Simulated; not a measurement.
# H₆N₃NbO: single points with varied inputs, part 2 of 2

Gaussian basis; the settings change from run to run.

## 6. LC-wPBE/cc-pVTZ-DK

Options: unrestricted orbitals.

in.yaml

```yaml
crystal:
  periodic: [false, false, false]
  atoms:
    - {symbol: N, position_ang: [-1.661534, 0.873117, -0.142533]}
    - {symbol: Nb, position_ang: [0.194055, 0.304253, 0.279988]}
    - {symbol: N, position_ang: [0.180749, -1.455066, 1.201912]}
    - {symbol: N, position_ang: [1.276712, 0.201112, -1.382096]}
    - {symbol: O, position_ang: [0.892775, 1.453913, 1.313327]}
    - {symbol: H, position_ang: [-2.055162, 1.757420, 0.143734]}
    - {symbol: H, position_ang: [-2.376049, 0.309996, -0.580160]}
    - {symbol: H, position_ang: [-0.004645, -2.352495, 0.778370]}
    - {symbol: H, position_ang: [0.457183, -1.585110, 2.163975]}
    - {symbol: H, position_ang: [1.011424, -0.254719, -2.242910]}
    - {symbol: H, position_ang: [2.149793, 0.690479, -1.513008]}
basis:
  gaussian: {orbitals: cc-pVTZ-DK}
magnetization: {spin_polarized: true, initial_magnetization: 0}
hamiltonian: {xc: {name: LC-wPBE}}
output: {forces: true}
```

The run is started by

```bash
$ dft run in.yaml --threads 4 --pin off --events-out ev --progress --plain --max-ram 10444MiB
```

Log:

```text
Functional definition: LC-wPBE
  name "LC-wPBE"
  cite "Vydrov & Scuseria, J. Chem. Phys. 125, 234109 (2006) doi:10.1063/1.2409292"
  cite "Heyd & Scuseria, J. Chem. Phys. 120, 7274 (2004) doi:10.1063/1.1668634"
  cite "Ernzerhof & Perdew, J. Chem. Phys. 109, 3313 (1998) doi:10.1063/1.476928"
  cite "Perdew, Burke & Ernzerhof, Phys. Rev. Lett. 77, 3865 (1996) doi:10.1103/PhysRevLett.77.3865"
  parent pbe
  parameter omega = 0.4/bohr
  exchange = pbe_x_sr(omega) + exact_x_lr(omega)
  correlation = pbe_c
1615 factors; their error is unknown
453 factors; integrals over basis functions are off by at most 3.1e-5 eV
mean field evaluation 1: about -110525.8710 eV, gradient 7.4e1 eV
mean field evaluation 2: about -110484.0806 eV, gradient 1.4e2 eV
mean field evaluation 4: about -110544.1509 eV, gradient 7.8e0 eV
mean field evaluation 8: about -110544.3417 eV, gradient 4.2e-1 eV
mean field evaluation 16: about -110544.3179 eV, gradient 6.7e-4 eV
mean field -110544.31790773 eV, -4062.4287534793 hartree, gradient 1.5e-5 eV, S^2 0.000000; 0 other end points of the search recorded, 0 dependent functions left out
the calculation of the forces begins
reference -110544.31790774 eV, -4062.4287534797 hartree; 38, 38 occupied and 243, 243 virtual orbitals, 1615 factors
Total energy: -110544.31790774 eV, -4062.4287534797 hartree
Relativity: scalar
Atom 0 at    -1.661534     0.873117    -0.142533 Å, force     0.017847    -0.003081     0.027628 eV/Å
Atom 1 at     0.194055     0.304253     0.279988 Å, force     0.325793     0.537175     0.482998 eV/Å
Atom 2 at     0.180749    -1.455066     1.201912 Å, force     0.022388     0.024201    -0.004301 eV/Å
Atom 3 at     1.276712     0.201112    -1.382096 Å, force    -0.012540     0.024788     0.017756 eV/Å
Atom 4 at     0.892775     1.453913     1.313327 Å, force    -0.380922    -0.627617    -0.564243 eV/Å
Atom 5 at    -2.055162     1.757420     0.143734 Å, force     0.034128    -0.048643    -0.020049 eV/Å
Atom 6 at    -2.376049     0.309996    -0.580160 Å, force     0.053660     0.024842     0.023468 eV/Å
Atom 7 at    -0.004645    -2.352495     0.778370 Å, force     0.007014     0.061562     0.013948 eV/Å
Atom 8 at     0.457183    -1.585110     2.163975 Å, force    -0.022592     0.017509    -0.055833 eV/Å
Atom 9 at     1.011424    -0.254719    -2.242910 Å, force     0.005355     0.021891     0.059767 eV/Å
Atom 10 at     2.149793     0.690479    -1.513008 Å, force    -0.050131    -0.032627     0.018861 eV/Å
Dipole moment:    -0.301748    -0.496292    -0.446040 e Å
```

It took 6 s on 4 threads of Intel Xeon 6975P-C, shared host; peak memory 0.87 GiB.

Largest force 0.926 eV/Å, dipole 3.52 D, ⟨S²⟩ 0.000.

## 7. SPW92/def2-SVP

Set apart from the defaults: coordinates scaled by 0.92.

in.yaml

```yaml
crystal:
  periodic: [false, false, false]
  atoms:
    - {symbol: N, position_ang: [-1.528612, 0.803268, -0.131130]}
    - {symbol: Nb, position_ang: [0.178531, 0.279912, 0.257589]}
    - {symbol: N, position_ang: [0.166289, -1.338661, 1.105759]}
    - {symbol: N, position_ang: [1.174575, 0.185023, -1.271528]}
    - {symbol: O, position_ang: [0.821353, 1.337600, 1.208261]}
    - {symbol: H, position_ang: [-1.890749, 1.616827, 0.132236]}
    - {symbol: H, position_ang: [-2.185965, 0.285197, -0.533748]}
    - {symbol: H, position_ang: [-0.004273, -2.164295, 0.716100]}
    - {symbol: H, position_ang: [0.420609, -1.458301, 1.990857]}
    - {symbol: H, position_ang: [0.930510, -0.234341, -2.063477]}
    - {symbol: H, position_ang: [1.977810, 0.635240, -1.391967]}
basis:
  gaussian: {orbitals: def2-SVP}
hamiltonian: {xc: {name: SPW92}}
```

Same command.

Log:

```text
Functional definition: SPW92
  name "SPW92"
  cite "Dirac, Proc. Camb. Phil. Soc. 26, 376 (1930) doi:10.1017/S0305004100016108"
  cite "Slater, Phys. Rev. 81, 385 (1951) doi:10.1103/PhysRev.81.385"
  cite "Perdew & Wang, Phys. Rev. B 45, 13244 (1992) doi:10.1103/PhysRevB.45.13244"
  exchange = slater_x
  correlation = pw_c
1284 factors; their error is unknown
mean field evaluation 1: about -8077.1319 eV, gradient 1.3e2 eV
mean field evaluation 2: about -7952.2303 eV, gradient 2.5e2 eV
mean field evaluation 4: about -8103.6539 eV, gradient 4.4e1 eV
mean field evaluation 8: about -8107.0439 eV, gradient 2.4e-1 eV
mean field evaluation 16: about -8106.9966 eV, gradient 2.8e-4 eV
mean field -8106.99659704 eV, -297.9266298216 hartree, gradient 4.2e-5 eV, S^2 0.000000; 0 other end points of the search recorded, 0 dependent functions left out
reference -8106.99667215 eV, -297.9266325819 hartree; 24, 24 occupied and 93, 93 virtual orbitals, 1284 factors
Total energy: -8106.99667215 eV, -297.9266325819 hartree
```

Run time: 0.4 s. Hardware: 4 threads of Intel Xeon 6975P-C, shared host.

## 8. r2SCAN50/x2c-TZVPPall

Set apart from the defaults: multiplicity 3.

in.yaml

```yaml
crystal:
  periodic: [false, false, false]
  atoms:
    - {symbol: N, position_ang: [-1.661534, 0.873117, -0.142533]}
    - {symbol: Nb, position_ang: [0.194055, 0.304253, 0.279988]}
    - {symbol: N, position_ang: [0.180749, -1.455066, 1.201912]}
    - {symbol: N, position_ang: [1.276712, 0.201112, -1.382096]}
    - {symbol: O, position_ang: [0.892775, 1.453913, 1.313327]}
    - {symbol: H, position_ang: [-2.055162, 1.757420, 0.143734]}
    - {symbol: H, position_ang: [-2.376049, 0.309996, -0.580160]}
    - {symbol: H, position_ang: [-0.004645, -2.352495, 0.778370]}
    - {symbol: H, position_ang: [0.457183, -1.585110, 2.163975]}
    - {symbol: H, position_ang: [1.011424, -0.254719, -2.242910]}
    - {symbol: H, position_ang: [2.149793, 0.690479, -1.513008]}
basis:
  gaussian: {orbitals: x2c-TZVPPall}
magnetization: {spin_polarized: true, initial_magnetization: 2}
hamiltonian: {xc: {name: r2SCAN50}}
output: {forces: true}
```

The command is unchanged.

Log:

```text
Functional definition: r2SCAN50
  name "r2SCAN50"
  cite "Bursch, Neugebauer, Ehlert & Grimme, J. Chem. Phys. 156, 134105 (2022) doi:10.1063/5.0086040"
  cite "Furness, Kaplan, Ning, Perdew & Sun, J. Phys. Chem. Lett. 11, 8208 (2020) doi:10.1021/acs.jpclett.0c02405"
  cite "Furness, Kaplan, Ning, Perdew & Sun, J. Phys. Chem. Lett. 11, 9248 (2020) doi:10.1021/acs.jpclett.0c03077"
  parent r2scan
  parameter a = 0.5
  parameter k0 = 0.174
  parameter k1 = 0.065
  parameter a1 = 4.9479
  exchange = (1 - a)*r2scan_x(k0 = k0, k1 = k1, a1 = a1) + a*exact_x
  correlation = r2scan_c
1752 factors; their error is unknown
mean field evaluation 1: about -110535.6036 eV, gradient 6.0e1 eV
mean field evaluation 2: about -110512.4366 eV, gradient 1.0e2 eV
mean field evaluation 4: about -110548.5766 eV, gradient 3.6e0 eV
mean field evaluation 8: about -110548.6734 eV, gradient 5.1e-1 eV
mean field evaluation 16: about -110548.7122 eV, gradient 1.4e-1 eV
mean field evaluation 32: about -110549.2899 eV, gradient 1.1e-2 eV
mean field evaluation 64: about -110549.2334 eV, gradient 4.5e-1 eV
mean field evaluation 96: about -110548.2176 eV, gradient 1.0e1 eV
mean field -110549.29029376 eV, -4062.6114852955 hartree, gradient 3.2e-6 eV, S^2 2.033724; 12 other end points of the search recorded, 0 dependent functions left out
the calculation of the forces begins
reference -110549.29031610 eV, -4062.6114861164 hartree; 39, 37 occupied and 248, 250 virtual orbitals, 1752 factors
Total energy: -110549.29031610 eV, -4062.6114861164 hartree
Relativity: scalar
Atom 0 at    -1.661534     0.873117    -0.142533 Å, force    -4.317151     1.327579    -0.869872 eV/Å
Atom 1 at     0.194055     0.304253     0.279988 Å, force     5.329775    -0.699888     1.581305 eV/Å
Atom 2 at     0.180749    -1.455066     1.201912 Å, force    -0.440894    -1.639012     0.338302 eV/Å
Atom 3 at     1.276712     0.201112    -1.382096 Å, force     0.075484    -0.147491    -1.499250 eV/Å
Atom 4 at     0.892775     1.453913     1.313327 Å, force    -0.599763     0.989346     0.439808 eV/Å
Atom 5 at    -2.055162     1.757420     0.143734 Å, force    -0.061299    -0.146965    -0.186378 eV/Å
Atom 6 at    -2.376049     0.309996    -0.580160 Å, force     0.029481     0.231123     0.105899 eV/Å
Atom 7 at    -0.004645    -2.352495     0.778370 Å, force    -0.082114     0.172446     0.404799 eV/Å
Atom 8 at     0.457183    -1.585110     2.163975 Å, force     0.042902    -0.008699    -0.457017 eV/Å
Atom 9 at     1.011424    -0.254719    -2.242910 Å, force     0.317323     0.225490     0.085382 eV/Å
Atom 10 at     2.149793     0.690479    -1.513008 Å, force    -0.293744    -0.303930     0.057021 eV/Å
Dipole moment:    -0.968656    -0.442770    -0.680736 e Å
```

It took 1.7 min on 4 threads of Intel Xeon 6975P-C, shared host; peak memory 2 GiB.

Largest force 5.603 eV/Å, dipole 6.07 D, ⟨S²⟩ 2.034.

## 9. PBE0-DH/def2-TZVPD

Set apart from the defaults: high accuracy.

Edit in.yaml of step 8 so:

```diff
@@ -15,5 +15,5 @@
 basis:
-  gaussian: {orbitals: x2c-TZVPPall}
-magnetization: {spin_polarized: true, initial_magnetization: 2}
-hamiltonian: {xc: {name: r2SCAN50}}
+  gaussian: {orbitals: def2-TZVPD}
+hamiltonian: {xc: {name: PBE0-DH}}
+accuracy: high
 output: {forces: true}
```

Launched as before.

Log:

```text
Functional definition: PBE0-DH
  name "PBE0-DH"
  cite "Brémond & Adamo, J. Chem. Phys. 135, 024106 (2011) doi:10.1063/1.3604569"
  cite "Perdew, Burke & Ernzerhof, Phys. Rev. Lett. 77, 3865 (1996) doi:10.1103/PhysRevLett.77.3865"
  parameter a = 1/2
  parameter c = 1/8
  exchange = (1 - a)*pbe_x + a*exact_x
  correlation = (1 - c)*pbe_c + c*(mp2_os + mp2_ss)
4206 factors; integrals over basis functions are off by at most 5.7e-9 eV
mean field evaluation 1: about -8140.2740 eV, gradient 1.0e2 eV
mean field evaluation 2: about -8140.3402 eV, gradient 1.0e2 eV
mean field evaluation 4: about -8154.3068 eV, gradient 4.7e1 eV
mean field evaluation 8: about -8158.6452 eV, gradient 6.4e-1 eV
mean field evaluation 16: about -8158.6578 eV, gradient 2.6e-4 eV
mean field -8158.65781072 eV, -299.8251444071 hartree, gradient 7.7e-8 eV, S^2 0.000000; 0 other end points of the search recorded, 0 dependent functions left out
4 core orbitals not correlated: weight in the atoms' cores, before any rotation towards them, 1.000 or more for the frozen orbitals, at most 0.000 for the correlated occupied ones
reference -8158.65781443 eV, -299.8251445433 hartree; 20, 20 occupied and 221, 221 virtual orbitals, 4206 factors
second order -44.75727522 eV of doubles, -0.00000000 eV of singles
the calculation of the forces begins
Total energy: -8164.25247383 eV, -300.0307444841 hartree
Atom 0 at    -1.661534     0.873117    -0.142533 Å, force    -0.046073     0.039147     0.017257 eV/Å
Atom 1 at     0.194055     0.304253     0.279988 Å, force    -0.036183    -0.058378    -0.052272 eV/Å
Atom 2 at     0.180749    -1.455066     1.201912 Å, force     0.023491    -0.031056     0.049854 eV/Å
Atom 3 at     1.276712     0.201112    -1.382096 Å, force     0.045340     0.029660    -0.033382 eV/Å
Atom 4 at     0.892775     1.453913     1.313327 Å, force    -0.030042    -0.050311    -0.045347 eV/Å
Atom 5 at    -2.055162     1.757420     0.143734 Å, force     0.037873    -0.104501    -0.036124 eV/Å
Atom 6 at    -2.376049     0.309996    -0.580160 Å, force     0.087285     0.066102     0.051839 eV/Å
Atom 7 at    -0.004645    -2.352495     0.778370 Å, force     0.021630     0.108640     0.048728 eV/Å
Atom 8 at     0.457183    -1.585110     2.163975 Å, force    -0.032961     0.006259    -0.112025 eV/Å
Atom 9 at     1.011424    -0.254719    -2.242910 Å, force     0.030163     0.053723     0.104581 eV/Å
Atom 10 at     2.149793     0.690479    -1.513008 Å, force    -0.100523    -0.059286     0.006892 eV/Å
Dipole moment:    -0.288096    -0.473832    -0.425851 e Å
```

Run time: 34 s. Hardware: 4 threads of Intel Xeon 6975P-C, shared host; peak memory 1.8 GiB.

Largest force 0.121 eV/Å, dipole 3.36 D.

## 10. The runs in one table

```
                level  charge  multiplicity  geometry  functions  energy (eV)     time
     HSE06/cc-pVTZ-DK       0             1   relaxed        281  -110542.934    5.5 s
     SPW92/def2-mTZVP       1             2   relaxed        132    -8109.183    2.1 s
        PBE0/def2-SVP       0             1    shaken        117    -8155.858   0.65 s
        revPBE/STO-3G       0             3   relaxed         53  -107684.581    9.5 s
   LC-wPBE/cc-pVTZ-DK       0             1   relaxed        281  -110544.318      6 s
       SPW92/def2-SVP       0             1    scaled        117    -8106.997    0.4 s
r2SCAN50/x2c-TZVPPall       0             3   relaxed        287  -110549.290  1.7 min
   PBE0-DH/def2-TZVPD       0             1   relaxed        245    -8164.252     34 s
```

## 11. What came out

What follows sums up all 2 parts.

```
                                         quantity                           value
                                             runs                               8
                                         quickest           SPW92/def2-SVP, 0.4 s
                                          slowest  r2SCAN50/x2c-TZVPPall, 1.7 min
spread of total energies, same state and geometry                     102380.1 eV
                  dipole, same state and geometry                  3.36 to 3.52 D
```

**Reading.** Run time spans a factor of 261, from SPW92/def2-SVP to r2SCAN50/x2c-TZVPPall. The jobs differ in tasks and options as well as level. Total energies at one charge and spin differ by 102380 eV between levels, so only differences within one level mean anything. Some of these runs are scalar-relativistic and others not, which shifts the totals of all-electron atoms past neon by eV; core potentials, where a basis has them, take the core out of the total altogether. At the PBE0-D4/def2-TZVP geometry and in the same state, runs without warnings or point charges leave forces up to 0.93 eV/Å (LC-wPBE/cc-pVTZ-DK). At that geometry and state the dipole changes by 5 % between the lowest and highest value.
